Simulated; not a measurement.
## CsI under changes of volume

One of the cells (59.551 Å³/atom); the others are scaled copies at fixed shape and fractional positions:

```
CELL_PARAMETERS angstrom
0.00000 3.90508 3.90508
3.90508 0.00000 3.90508
3.90508 3.90508 0.00000
ATOMIC_POSITIONS crystal
Cs 0.00000 0.00000 0.00000
I 0.50000 0.50000 0.50000
```

The cell comes from a database or a generator and needn't be the stable form of this composition.

- Program: an electronic-structure code
- Functional: Slater exchange only
- Potentials or basis: all-electron LAPW, inner shells corrected to Dirac's equation
- Cutoff: 93 eV (chosen from the basis error)
- Basis error allowed: 0.001 eV/atom
- k mesh: 4 × 4 × 4
- Occupations: fermi-dirac, width 0.15 eV
- Spin: non-collinear spin, ferromagnetic start
- Starting moments: [[0.5, 0.0, 0.0], [0.0, 0.0, 0.0]] μB

| volume (Å³/atom) | energy over the lowest point (meV/atom) | pressure (GPa) | gap on the mesh (eV) |
| --- | --- | --- | --- |
| 55.978 | 0.00 | 0.1 | 3.42 |
| 57.169 | ? | ? | ? |
| 58.360 | 1.67 | -0.3 | 3.33 |
| 59.551 | 4.61 | -0.5 | 3.29 |
| 60.742 | 8.74 | -0.6 | 3.25 |
| 61.933 | 13.88 | -0.8 | 3.21 |
| 63.124 | 19.94 | -0.9 | 3.17 |

Question: What does the run at 57.169 Å³/atom give?

Answer: Energy over the lowest point 0.07 meV/atom; pressure -0.1 GPa; gap on the mesh 3.37 eV.

Worked out: A Birch-Murnaghan fit of order 3 (a polynomial in V^(-2/3)) to the other rows has its minimum at 56.52 Å³/atom with B0 = V·E''(V) = 10.5 GPa and B' = 5.2. It gives 0.07 meV/atom at 57.169 Å³/atom, against the run's 0.07, and -dE/dV = -0.1 GPa, against -0.1. A straight line through the other rows of the gap, of slope -2.07 eV per unit of ln V (its deformation potential), gives 3.37 eV, against the run's 3.37.

Energies are extrapolated to zero smearing.

Caveats: spin-orbit coupling is left out, which moves the levels of the heavy elements; the starting moments weren't kept.

Run times: 7 timed runs behind this (inputs of 2 atoms) took 5.1 to 5.2 s of wall time each (median 5.1 s), on one thread of AMD EPYC 9R45 (Zen 5). Launch command: `dft run input.yaml --threads 1 --pin off --max-ram 2560MiB --backend cpu --events-out ev --progress --plain --runs-dir out`. The hosts were shared, and the program was a development build.
